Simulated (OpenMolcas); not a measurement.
# Cr⁴⁺ among point charges: CASSCF and CASPT2 levels and susceptibility, part 2 of 2

How does a field of 4 point charges split the states of Cr⁴⁺, and what χT follows?

OpenMolcas 26.06; ANO-RCC-VDZP, DKH2, active space 2 electrons in 5 orbitals (3d), orbitals: per spin and parity. Surroundings: 4 point charges of -2 e arranged as a square (D4h), 1.87 Å from the ion. Earlier steps stand in the parts before.

## (6) CASPT2: IPEA 0.25, imaginary shift 0.1 (closed shells correlated: 3s 3p)

Contents of a.inp:

```
>>> COPY JOB001 $Project.JobIph
&CASPT2
Multistate=10 1 2 3 4 5 6 7 8 9 10
NoMult
Frozen=2 3
IPEA=0.25
Imaginary=0.1
MaxIter=60
WThr=0.0 0.3 0.05
PrWF=0.5
NoMix
>>> COPY JOB002 $Project.JobIph
&CASPT2
Multistate=15 1 2 3 4 5 6 7 8 9 10 11 12 13 14 15
NoMult
Frozen=2 3
IPEA=0.25
Imaginary=0.1
MaxIter=60
WThr=0.0 0.3 0.05
PrWF=0.5
NoMix
```

Run with:

```bash
$ OMP_NUM_THREADS=1 MOLCAS_MEM=1689 MOLCAS_PROJECT=a pymolcas a.inp > a.log
```

The log of the run:

```text
Orbital specifications:
      -----------------------

      Symmetry species                           1   2
                                                ag  au
      Frozen orbitals                            2   3
      Inactive orbitals                          1   3
      Active orbitals                            5   0
      Secondary orbitals                         7  13
      Deleted orbitals                           0   0
      Number of basis functions                 15  19
Type of calculation                        SS-CASPT2
      Fock operator                              state-specific
      IPEA shift                                 0.25
      Real shift                                 0.00
      Imaginary shift                            0.10
      The input orbitals will be transformed to quasi-canonical
Reference energy:       -1055.0858997471
      E2 (Non-variational):      -0.2290792807
      Shift correction:          -0.0000628411
      E2 (Variational):          -0.2291421218
      Total energy:           -1055.3150418689
      Residual norm:              0.0000000907
      Reference weight:           0.96476
      Contributions to the CASPT2 correlation energy
      Active & Virtual Only:         -0.0035867928
      One Inactive Excited:          -0.0774025211
      Two Inactive Excited:          -0.1480899668
Reference energy:       -1055.0813527059
      E2 (Non-variational):      -0.2317799475
      Shift correction:          -0.0000664125
      E2 (Variational):          -0.2318463601
      Total energy:           -1055.3131990659
      Residual norm:              0.0000004004
      Reference weight:           0.96384
      Contributions to the CASPT2 correlation energy
      Active & Virtual Only:         -0.0040814199
      One Inactive Excited:          -0.0784854994
      Two Inactive Excited:          -0.1492130283
::    CASPT2 Root  1     Total energy:  -1055.31504187
::    CASPT2 Root  2     Total energy:  -1055.31319907
::    CASPT2 Root  3     Total energy:  -1055.31319906
::    CASPT2 Root  4     Total energy:  -1055.29434969
::    CASPT2 Root  5     Total energy:  -1055.27519904
::    CASPT2 Root  6     Total energy:  -1055.27927907
::    CASPT2 Root  7     Total energy:  -1055.27927907
::    CASPT2 Root  8     Total energy:  -1055.22841926
::    CASPT2 Root  9     Total energy:  -1055.22841926
::    CASPT2 Root 10     Total energy:  -1055.15983050
Orbital specifications:
      -----------------------

      Symmetry species                           1   2
                                                ag  au
      Frozen orbitals                            2   3
      Inactive orbitals                          1   3
      Active orbitals                            5   0
      Secondary orbitals                         7  13
      Deleted orbitals                           0   0
      Number of basis functions                 15  19
Type of calculation                        SS-CASPT2
      Fock operator                              state-specific
      IPEA shift                                 0.25
      Real shift                                 0.00
      Imaginary shift                            0.10
      The input orbitals will be transformed to quasi-canonical
Reference energy:       -1055.0140909044
      E2 (Non-variational):      -0.2344427455
      Shift correction:          -0.0000641672
      E2 (Variational):          -0.2345069127
      Total energy:           -1055.2485978172
      Residual norm:              0.0000000704
      Reference weight:           0.96414
      Contributions to the CASPT2 correlation energy
      Active & Virtual Only:         -0.0065587131
      One Inactive Excited:          -0.0771726223
      Two Inactive Excited:          -0.1507114101
Reference energy:       -1055.0106274723
      E2 (Non-variational):      -0.2409297768
      Shift correction:          -0.0000723199
      E2 (Variational):          -0.2410020967
      Total energy:           -1055.2516295690
      Residual norm:              0.0000001739
      Reference weight:           0.96174
      Contributions to the CASPT2 correlation energy
      Active & Virtual Only:         -0.0077502364
      One Inactive Excited:          -0.0780171394
      Two Inactive Excited:          -0.1551624010
::    CASPT2 Root  1     Total energy:  -1055.24859782
::    CASPT2 Root  2     Total energy:  -1055.25162957
::    CASPT2 Root  3     Total energy:  -1055.24872350
::    CASPT2 Root  4     Total energy:  -1055.24872350
::    CASPT2 Root  5     Total energy:  -1055.24715990
::    CASPT2 Root  6     Total energy:  -1055.21383761
::    CASPT2 Root  7     Total energy:  -1055.20455701
::    CASPT2 Root  8     Total energy:  -1055.20552676
::    CASPT2 Root  9     Total energy:  -1055.20552676
::    CASPT2 Root 10     Total energy:  -1055.18595701
::    CASPT2 Root 11     Total energy:  -1055.16949471
::    CASPT2 Root 12     Total energy:  -1055.16949471
::    CASPT2 Root 13     Total energy:  -1055.12024200
::    CASPT2 Root 14     Total energy:  -1055.11770562
::    CASPT2 Root 15     Total energy:  -1055.02785080
```

This run: 1.5 s of run time, 1 thread of Intel Xeon Platinum 8488C (Sapphire Rapids), shared host.

SS-CASPT2: lowest energy less the reference's lowest, -0.2291 hartree; reference weights 0.956 to 0.965.

Spin-free states, with their symmetry labels:

```tsv
state	degeneracy	E (cm-1)	free-ion L (%)
3A2	1	0	F (94)
3E	2	404	F (90)
3B2	1	4541	F (100)
3E	2	7849	F (97)
3B1	1	8744	F (100)
1B2	1	13917	D (86)
1E	2	14555	G (51)
1A1	1	14583	G (51)
1B1	1	14898	D (75)
3E	2	19011	P (88)
1A1	1	22212	G (50)
1E	2	24036	G (54)
1B2	1	24249	G (86)
1B1	1	28331	G (75)
1E	2	31944	G (94)
3A2	1	34065	P (94)
1A1	1	42754	G (97)
1A2	1	43310	G (100)
1A1	1	63031	S (90)
```

With spin-orbit coupling:

```json
{"E (cm-1)": "0", "Degeneracy": "1", "Label": "A1", "2S+1": "3", "g": ""}
{"E (cm-1)": "200", "Degeneracy": "2", "Label": "E", "2S+1": "3", "g": "0.00 0.00 3.40"}
{"E (cm-1)": "700", "Degeneracy": "1", "Label": "A2", "2S+1": "3", "g": ""}
{"E (cm-1)": "960", "Degeneracy": "1", "Label": "B1", "2S+1": "3", "g": ""}
{"E (cm-1)": "990", "Degeneracy": "1", "Label": "B2", "2S+1": "3", "g": ""}
{"E (cm-1)": "1060", "Degeneracy": "2", "Label": "E", "2S+1": "3", "g": "0.00 0.00 2.41"}
{"E (cm-1)": "1120", "Degeneracy": "1", "Label": "A1", "2S+1": "3", "g": ""}
{"E (cm-1)": "4970", "Degeneracy": "2", "Label": "E", "2S+1": "3", "g": "0.00 0.00 3.35"}
{"E (cm-1)": "5000", "Degeneracy": "1", "Label": "B1", "2S+1": "3", "g": ""}
{"E (cm-1)": "7700", "Degeneracy": "1", "Label": "B2", "2S+1": "3", "g": ""}
{"E (cm-1)": "7820", "Degeneracy": "1", "Label": "B1", "2S+1": "3", "g": ""}
{"E (cm-1)": "8250", "Degeneracy": "2", "Label": "E", "2S+1": "3", "g": "0.00 0.00 5.58"}
{"E (cm-1)": "8780", "Degeneracy": "1", "Label": "A1", "2S+1": "3", "g": ""}
{"E (cm-1)": "8780", "Degeneracy": "1", "Label": "A2", "2S+1": "3", "g": ""}
{"E (cm-1)": "9270", "Degeneracy": "1", "Label": "B2", "2S+1": "3", "g": ""}
{"E (cm-1)": "9270", "Degeneracy": "2", "Label": "E", "2S+1": "3", "g": "0.00 0.00 4.75"}
{"E (cm-1)": "14400", "Degeneracy": "1", "Label": "B2", "2S+1": "1", "g": ""}
{"E (cm-1)": "15010", "Degeneracy": "2", "Label": "E", "2S+1": "1", "g": "0.00 0.00 1.98"}
{"E (cm-1)": "15040", "Degeneracy": "1", "Label": "A1", "2S+1": "1", "g": ""}
{"E (cm-1)": "15340", "Degeneracy": "1", "Label": "B1", "2S+1": "1", "g": ""}
{"E (cm-1)": "19270", "Degeneracy": "1", "Label": "A1", "2S+1": "3", "g": ""}
{"E (cm-1)": "19290", "Degeneracy": "1", "Label": "A2", "2S+1": "3", "g": ""}
{"E (cm-1)": "19450", "Degeneracy": "2", "Label": "E", "2S+1": "3", "g": "0.00 0.00 1.87"}
{"E (cm-1)": "19640", "Degeneracy": "1", "Label": "B2", "2S+1": "3", "g": ""}
```

Powder χT (cm³ K/mol): 0.00 at 2 K, 0.00 at 5 K, 0.01 at 10 K, 0.01 at 20 K, 0.03 at 50 K, 0.11 at 100 K, 0.21 at 150 K, 0.32 at 200 K, 0.42 at 250 K, 0.51 at 300 K.

## (7) The methods side by side

A. CASSCF
B. SS-CASPT2, IPEA 0.25, imaginary shift 0.1 (closed shells correlated: 3s 3p)

```tsv
method	ground state	first state of that spin (cm-1)	first gap with spin-orbit (cm-1)	χT at 300 K
A	3A2	3E 998	137.5	0.61
B	3A2	3E 404.4	203.4	0.51
```

## (8) Summary of results

What follows sums up all 2 parts.

| quantity | value |
| --- | --- |
| method | SS-CASPT2, IPEA 0.25, imaginary shift 0.1 (closed shells correlated: 3s 3p) |
| spin-free ground state | 3A2, 1-fold in its orbital part |
| first state of the same spin within the active space | 3E at 404 cm⁻¹ |
| lowest level | 1-fold A1 |
| next level | 203.4 cm⁻¹ |
| χT at 300 K | 0.51 cm³ K/mol |
| effective moment at 300 K | 2.03 μB |

Cost by method:

```tsv
method	time of its own steps	time with the reference
A. CASSCF	5.4 s	5.4 s
B. SS-CASPT2, IPEA 0.25, imaginary shift 0.1, +3s 3p	1.5 s	6.9 s
```

Times are of one thread on a shared host.

**Reading.** The spin-free ground state (3A2) comes to 94 % from free-ion F terms and keeps the highest spin of the shell. χT at 300 K is 0.51, against 1.00 cm³ K/mol for the spin alone, so spin-orbit coupling lowers it. The field of point charges can differ much from that of real complexes. This is an electrostatic model: the charges have no orbitals.
